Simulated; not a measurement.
# CH₆AlFGe: single points with varied inputs

Aim: run CH₆AlFGe under a spread of inputs, and see what each costs and gives.

Program: an electronic-structure code, Gaussian basis. Level of theory: the settings change from run to run. These are calculated values, not measurements.

## 1. The molecule

An earlier PBE0-D4 in a triple-zeta def2 set relaxation fixed the geometry.

10 atoms, charge 0, spin multiplicity 1.

Atoms are counted from 1 here; the program's logs count them from 0.

Bond lengths: C1–Al2 1.940 Å, C1–H5 1.095 Å, C1–H6 1.095 Å, C1–H7 1.092 Å, Al2–F3 1.656 Å, Al2–Ge4 2.472 Å, Ge4–H8 1.541 Å, Ge4–H9 1.541 Å, Ge4–H10 1.541 Å. Angles: Al2–C1–H5 110.6°, Al2–C1–H6 110.5°, Al2–C1–H7 112.5°, H5–C1–H6 106.7°, H5–C1–H7 108.2°, H6–C1–H7 108.0°, C1–Al2–F3 117.4°, C1–Al2–Ge4 127.9°, F3–Al2–Ge4 114.7°, Al2–Ge4–H8 111.7°, Al2–Ge4–H9 111.8°, Al2–Ge4–H10 112.3°, H8–Ge4–H9 106.7°, H8–Ge4–H10 107.0°, H9–Ge4–H10 107.0°.

Geometry (Å):

```mol
CH6AlFGe
  3D, bonds by distance, orders not assigned

 10  9  0  0  0  0  0  0  0  0999 V2000
    0.0836    1.4973   -1.2999 C   0  0
    0.7429    0.2308    0.0139 Al  0  0
    2.3458    0.3202    0.4216 F   0  0
   -0.5260   -1.5373    1.1867 Ge  0  0
    0.6485    1.4139   -2.2338 H   0  0
    0.2151    2.5240   -0.9433 H   0  0
   -0.9747    1.3513   -1.5281 H   0  0
    0.0481   -2.9381    0.8995 H   0  0
   -0.4904   -1.3480    2.7154 H   0  0
   -2.0100   -1.5653    0.7708 H   0  0
  1  2  8  0
  2  3  8  0
  2  4  8  0
  1  5  8  0
  1  6  8  0
  1  7  8  0
  4  8  8  0
  4  9  8  0
  4 10  8  0
M  END
```

## 2. wB97/aug-cc-pVTZ

The input, in.yaml:

```yaml
crystal:
  periodic: [false, false, false]
  atoms:
    - {symbol: C, position_ang: [0.083568, 1.497300, -1.299866]}
    - {symbol: Al, position_ang: [0.742945, 0.230794, 0.013924]}
    - {symbol: F, position_ang: [2.345847, 0.320206, 0.421586]}
    - {symbol: Ge, position_ang: [-0.525960, -1.537260, 1.186655]}
    - {symbol: H, position_ang: [0.648510, 1.413865, -2.233764]}
    - {symbol: H, position_ang: [0.215145, 2.524049, -0.943254]}
    - {symbol: H, position_ang: [-0.974682, 1.351344, -1.528092]}
    - {symbol: H, position_ang: [0.048132, -2.938097, 0.899463]}
    - {symbol: H, position_ang: [-0.490363, -1.348015, 2.715439]}
    - {symbol: H, position_ang: [-2.010041, -1.565287, 0.770809]}
basis:
  gaussian: {orbitals: aug-cc-pVTZ}
hamiltonian: {xc: {name: wB97}}
output: {forces: true}
```

Command:

```console
dft run in.yaml --threads 4 --pin off --events-out ev --progress --plain --max-ram 10444MiB
```

What it wrote:

```text
Functional definition: wB97
  name "wB97"
  cite "Chai & Head-Gordon, J. Chem. Phys. 128, 084106 (2008) doi:10.1063/1.2834918"
  cite "Becke, J. Chem. Phys. 107, 8554 (1997) doi:10.1063/1.475007"
  parameter omega = 0.4/bohr
  parameter cx1 = 1.13116
  parameter cx2 = -2.74915
  parameter cx3 = 12.0900
  parameter cx4 = -5.71642
  parameter css1 = -2.55352
  parameter css2 = 11.8926
  parameter css3 = -26.9452
  parameter css4 = 17.0927
  parameter cos1 = 3.99051
  parameter cos2 = -17.0066
  parameter cos3 = 1.07292
  parameter cos4 = 8.88211
  # The coefficients of nought are those of the uniform gas.
  exchange = spin_sum(e_x_unif_sr(omega)*poly(b97_u_x, 1, cx1, cx2, cx3, cx4)) + exact_x_lr(omega)
  correlation = spin_sum(e_c_pw_same_spin*poly(b97_u_same, 1, css1, css2, css3, css4))
      + integral(e_c_pw_opposite_spin*poly(b97_u_opposite, 1, cos1, cos2, cos3, cos4))
1574 factors; their error is unknown
766 factors; integrals over basis functions are off by at most 3.7e-5 eV
mean field evaluation 1: about -66969.9009 eV, gradient 5.4e1 eV
mean field evaluation 2: about -66970.9967 eV, gradient 5.6e1 eV
mean field evaluation 4: about -66975.5041 eV, gradient 2.3e0 eV
mean field evaluation 8: about -66975.5198 eV, gradient 1.8e-1 eV
mean field evaluation 16: about -66975.4848 eV, gradient 8.9e-5 eV
mean field -66975.48480652 eV, -2461.3036690257 hartree, gradient 3.9e-5 eV, S^2 0.000000; 0 other end points of the search recorded, 0 dependent functions left out
the calculation of the forces begins
reference -66975.48478665 eV, -2461.3036682951 hartree; 33, 33 occupied and 306, 306 virtual orbitals, 1574 factors
Total energy: -66975.48478665 eV, -2461.3036682951 hartree
Atom 0 at     0.083568     1.497300    -1.299866 Å, force     0.031239    -0.005542     0.015209 eV/Å
Atom 1 at     0.742945     0.230794     0.013924 Å, force    -0.547747    -0.046907    -0.124688 eV/Å
Atom 2 at     2.345847     0.320206     0.421586 Å, force     0.519402     0.031245     0.129987 eV/Å
Atom 3 at    -0.525960    -1.537260     1.186655 Å, force    -0.085844    -0.143853     0.100385 eV/Å
Atom 4 at     0.648510     1.413865    -2.233764 Å, force    -0.030700     0.018161     0.026442 eV/Å
Atom 5 at     0.215145     2.524049    -0.943254 Å, force    -0.011726    -0.030827    -0.030016 eV/Å
Atom 6 at    -0.974682     1.351344    -1.528092 Å, force     0.022836     0.015349    -0.005641 eV/Å
Atom 7 at     0.048132    -2.938097     0.899463 Å, force    -0.062507     0.167491     0.026632 eV/Å
Atom 8 at    -0.490363    -1.348015     2.715439 Å, force    -0.001188    -0.013577    -0.180266 eV/Å
Atom 9 at    -2.010041    -1.565287     0.770809 Å, force     0.166236     0.008462     0.041955 eV/Å
Dipole moment:    -0.277057     0.138502    -0.205914 e Å
```

It took 13 s on 4 threads of Arm Neoverse V2, shared host; peak memory 1.1 GiB.

Largest force 0.564 eV/Å, dipole 1.79 D.

## 3. r2SCAN/x2c-TZVPPall

Options: atoms shaken by 0.15 Å.

The input, in.yaml:

```yaml
crystal:
  periodic: [false, false, false]
  atoms:
    - {symbol: C, position_ang: [0.148721, 1.644644, -1.448679]}
    - {symbol: Al, position_ang: [0.863682, 0.152942, -0.326860]}
    - {symbol: F, position_ang: [2.651197, 0.528905, 0.196075]}
    - {symbol: Ge, position_ang: [-0.625861, -1.407364, 1.025868]}
    - {symbol: H, position_ang: [0.702778, 1.279749, -2.276659]}
    - {symbol: H, position_ang: [-0.029947, 2.609145, -1.060547]}
    - {symbol: H, position_ang: [-0.917498, 1.224022, -1.573884]}
    - {symbol: H, position_ang: [0.082963, -2.980949, 0.795506]}
    - {symbol: H, position_ang: [-0.530014, -1.359244, 2.445020]}
    - {symbol: H, position_ang: [-1.879188, -1.634207, 0.619769]}
basis:
  gaussian: {orbitals: x2c-TZVPPall}
hamiltonian: {xc: {name: r2SCAN}}
output: {forces: true}
```

Same command.

What it wrote:

```text
Functional definition: r2SCAN
  name "r2SCAN"
  cite "Furness, Kaplan, Ning, Perdew & Sun, J. Phys. Chem. Lett. 11, 8208 (2020) doi:10.1021/acs.jpclett.0c02405"
  cite "Furness, Kaplan, Ning, Perdew & Sun, J. Phys. Chem. Lett. 11, 9248 (2020) doi:10.1021/acs.jpclett.0c03077"
  parent r2scan
  parameter k0 = 0.174
  parameter k1 = 0.065
  parameter a1 = 4.9479
  exchange = r2scan_x(k0 = k0, k1 = k1, a1 = a1)
  correlation = r2scan_c
1337 factors; their error is unknown
mean field evaluation 1: about -67562.9901 eV, gradient 7.4e1 eV
mean field evaluation 2: about -67517.7466 eV, gradient 1.6e2 eV
mean field evaluation 4: about -67573.5619 eV, gradient 1.4e1 eV
mean field evaluation 8: about -67573.9703 eV, gradient 7.4e-2 eV
mean field evaluation 16: about -67573.9621 eV, gradient 8.2e-5 eV
mean field -67573.96208902 eV, -2483.2973034950 hartree, gradient 8.1e-5 eV, S^2 0.000000; 0 other end points of the search recorded, 0 dependent functions left out
the calculation of the forces begins
reference -67573.96210375 eV, -2483.2973040361 hartree; 33, 33 occupied and 203, 203 virtual orbitals, 1337 factors
Total energy: -67573.96210375 eV, -2483.2973040361 hartree
Relativity: scalar
Atom 0 at     0.148721     1.644644    -1.448679 Å, force    -2.482491    -3.951547     1.329801 eV/Å
Atom 1 at     0.863682     0.152942    -0.326860 Å, force     2.282609     2.000461     2.128008 eV/Å
Atom 2 at     2.651197     0.528905     0.196075 Å, force    -3.233727    -1.116894    -1.029918 eV/Å
Atom 3 at    -0.625861    -1.407364     1.025868 Å, force     5.907647    -1.631890    -1.293983 eV/Å
Atom 4 at     0.702778     1.279749    -2.276659 Å, force     0.546054     1.264333    -1.586987 eV/Å
Atom 5 at    -0.029947     2.609145    -1.060547 Å, force     0.922788     1.245241    -0.102748 eV/Å
Atom 6 at    -0.917498     1.224022    -1.573884 Å, force     1.265468     0.479139    -0.193825 eV/Å
Atom 7 at     0.082963    -2.980949     0.795506 Å, force    -0.782220     1.794164     0.163631 eV/Å
Atom 8 at    -0.530014    -1.359244     2.445020 Å, force     0.141287     0.433026     2.121736 eV/Å
Atom 9 at    -1.879188    -1.634207     0.619769 Å, force    -4.567413    -0.516033    -1.535715 eV/Å
Dipole moment:    -0.553828    -0.021927    -0.299576 e Å
```

Wall time 3.5 s (4 threads of Arm Neoverse V2, shared host).

Largest force 6.264 eV/Å, dipole 3.03 D.

## 4. PBE0-DH/x2c-TZVPPall

Set apart from the defaults: multiplicity 3, atoms shaken by 0.15 Å, density fitting with def2-universal-jkfit.

The input, in.yaml:

```yaml
crystal:
  periodic: [false, false, false]
  atoms:
    - {symbol: C, position_ang: [-0.094490, 1.539861, -1.132278]}
    - {symbol: Al, position_ang: [0.706520, 0.147658, 0.051431]}
    - {symbol: F, position_ang: [2.218145, 0.109259, 0.209260]}
    - {symbol: Ge, position_ang: [-0.696082, -1.475982, 1.305215]}
    - {symbol: H, position_ang: [0.424642, 1.633832, -2.152213]}
    - {symbol: H, position_ang: [0.152999, 2.627827, -0.910556]}
    - {symbol: H, position_ang: [-1.100139, 1.393650, -1.472402]}
    - {symbol: H, position_ang: [0.150558, -2.925860, 0.834377]}
    - {symbol: H, position_ang: [-0.168808, -1.371458, 2.456858]}
    - {symbol: H, position_ang: [-1.637955, -1.640821, 0.955792]}
basis:
  gaussian: {orbitals: x2c-TZVPPall, fitting: {mean_field: def2-universal-jkfit}}
magnetization: {spin_polarized: true, initial_magnetization: 2}
hamiltonian: {xc: {name: PBE0-DH}}
```

Launched as before.

What it wrote:

```text
Functional definition: PBE0-DH
  name "PBE0-DH"
  cite "Brémond & Adamo, J. Chem. Phys. 135, 024106 (2011) doi:10.1063/1.3604569"
  cite "Perdew, Burke & Ernzerhof, Phys. Rev. Lett. 77, 3865 (1996) doi:10.1103/PhysRevLett.77.3865"
  parameter a = 1/2
  parameter c = 1/8
  exchange = (1 - a)*pbe_x + a*exact_x
  correlation = (1 - c)*pbe_c + c*(mp2_os + mp2_ss)
654 factors; integrals over basis functions are off by at most 1.7e0 eV
mean field evaluation 1: about -67541.1535 eV, gradient 3.6e1 eV
mean field evaluation 2: about -67541.1550 eV, gradient 3.6e1 eV
mean field evaluation 4: about -67546.2192 eV, gradient 3.6e0 eV
mean field evaluation 8: about -67546.3205 eV, gradient 1.3e-1 eV
mean field evaluation 16: about -67546.3219 eV, gradient 1.9e-3 eV
mean field evaluation 32: about -67546.1859 eV, gradient 1.6e0 eV
mean field -67546.32187804 eV, -2482.2815444767 hartree, gradient 7.5e-6 eV, S^2 2.008305; 2 other end points of the search recorded, 0 dependent functions left out
16 core orbitals not correlated: weight in the atoms' cores, before any rotation towards them, 0.999 or more for the frozen orbitals, at most 0.000 for the correlated occupied ones
reference -67546.32190487 eV, -2482.2815454624 hartree; 18, 16 occupied and 202, 204 virtual orbitals, 654 factors
second order -25.79120002 eV of doubles, -0.00000000 eV of singles
Total energy: -67549.54580487 eV, -2482.4000216022 hartree
Relativity: scalar
```

It took 7 s on 4 threads of Arm Neoverse V2, shared host; peak memory 0.53 GiB.

⟨S²⟩ 2.008.

## 5. wB97/6-31G

Options: charge -1, multiplicity 2, high accuracy.

The input, in.yaml:

```yaml
crystal:
  periodic: [false, false, false]
  atoms:
    - {symbol: C, position_ang: [0.083568, 1.497300, -1.299866]}
    - {symbol: Al, position_ang: [0.742945, 0.230794, 0.013924]}
    - {symbol: F, position_ang: [2.345847, 0.320206, 0.421586]}
    - {symbol: Ge, position_ang: [-0.525960, -1.537260, 1.186655]}
    - {symbol: H, position_ang: [0.648510, 1.413865, -2.233764]}
    - {symbol: H, position_ang: [0.215145, 2.524049, -0.943254]}
    - {symbol: H, position_ang: [-0.974682, 1.351344, -1.528092]}
    - {symbol: H, position_ang: [0.048132, -2.938097, 0.899463]}
    - {symbol: H, position_ang: [-0.490363, -1.348015, 2.715439]}
    - {symbol: H, position_ang: [-2.010041, -1.565287, 0.770809]}
basis:
  gaussian: {orbitals: 6-31G}
total_charge: -1
magnetization: {spin_polarized: true, initial_magnetization: 1}
hamiltonian: {xc: {name: wB97}}
accuracy: high
output: {forces: true}
```

Same command.

What it wrote:

```text
Functional definition: wB97
  name "wB97"
  cite "Chai & Head-Gordon, J. Chem. Phys. 128, 084106 (2008) doi:10.1063/1.2834918"
  cite "Becke, J. Chem. Phys. 107, 8554 (1997) doi:10.1063/1.475007"
  parameter omega = 0.4/bohr
  parameter cx1 = 1.13116
  parameter cx2 = -2.74915
  parameter cx3 = 12.0900
  parameter cx4 = -5.71642
  parameter css1 = -2.55352
  parameter css2 = 11.8926
  parameter css3 = -26.9452
  parameter css4 = 17.0927
  parameter cos1 = 3.99051
  parameter cos2 = -17.0066
  parameter cos3 = 1.07292
  parameter cos4 = 8.88211
  # The coefficients of nought are those of the uniform gas.
  exchange = spin_sum(e_x_unif_sr(omega)*poly(b97_u_x, 1, cx1, cx2, cx3, cx4)) + exact_x_lr(omega)
  correlation = spin_sum(e_c_pw_same_spin*poly(b97_u_same, 1, css1, css2, css3, css4))
      + integral(e_c_pw_opposite_spin*poly(b97_u_opposite, 1, cos1, cos2, cos3, cos4))
1578 factors; integrals over basis functions are off by at most 1.6e-8 eV
544 factors; integrals over basis functions are off by at most 1.9e-9 eV
mean field evaluation 1: about -66958.7365 eV, gradient 1.4e1 eV
mean field evaluation 2: about -66959.5955 eV, gradient 9.8e0 eV
mean field evaluation 4: about -66959.9283 eV, gradient 8.7e-1 eV
mean field evaluation 8: about -66959.9332 eV, gradient 6.7e-2 eV
mean field evaluation 16: about -66959.9333 eV, gradient 7.0e-4 eV
mean field evaluation 32: about -66959.1385 eV, gradient 3.4e0 eV
mean field -66959.93330222 eV, -2460.7321617838 hartree, gradient 5.1e-8 eV, S^2 0.754241; 2 other end points of the search recorded, 0 dependent functions left out
the calculation of the forces begins
reference -66959.93330142 eV, -2460.7321617541 hartree; 34, 33 occupied and 38, 39 virtual orbitals, 1578 factors
Total energy: -66959.93330142 eV, -2460.7321617541 hartree
Atom 0 at     0.083568     1.497300    -1.299866 Å, force     0.025615     0.670352    -0.532869 eV/Å
Atom 1 at     0.742945     0.230794     0.013924 Å, force    -3.052409    -1.093513     0.009520 eV/Å
Atom 2 at     2.345847     0.320206     0.421586 Å, force     3.206309     0.303161     0.713104 eV/Å
Atom 3 at    -0.525960    -1.537260     1.186655 Å, force     0.643899     0.994253    -0.679950 eV/Å
Atom 4 at     0.648510     1.413865    -2.233764 Å, force     0.002543     0.008926    -0.206932 eV/Å
Atom 5 at     0.215145     2.524049    -0.943254 Å, force    -0.066477     0.196698    -0.007673 eV/Å
Atom 6 at    -0.974682     1.351344    -1.528092 Å, force    -0.196704    -0.074797    -0.007842 eV/Å
Atom 7 at     0.048132    -2.938097     0.899463 Å, force    -0.153727    -0.492088     0.263569 eV/Å
Atom 8 at    -0.490363    -1.348015     2.715439 Å, force    -0.190798    -0.374487     0.393639 eV/Å
Atom 9 at    -2.010041    -1.565287     0.770809 Å, force    -0.218251    -0.138505     0.055436 eV/Å
Dipole moment:    -0.561883    -0.278420     0.078952 e Å
```

Wall time 16 s (4 threads of Arm Neoverse V2, shared host); peak memory 0.84 GiB.

Largest force 3.299 eV/Å, ⟨S²⟩ 0.754.

[end of part 1 of 2]
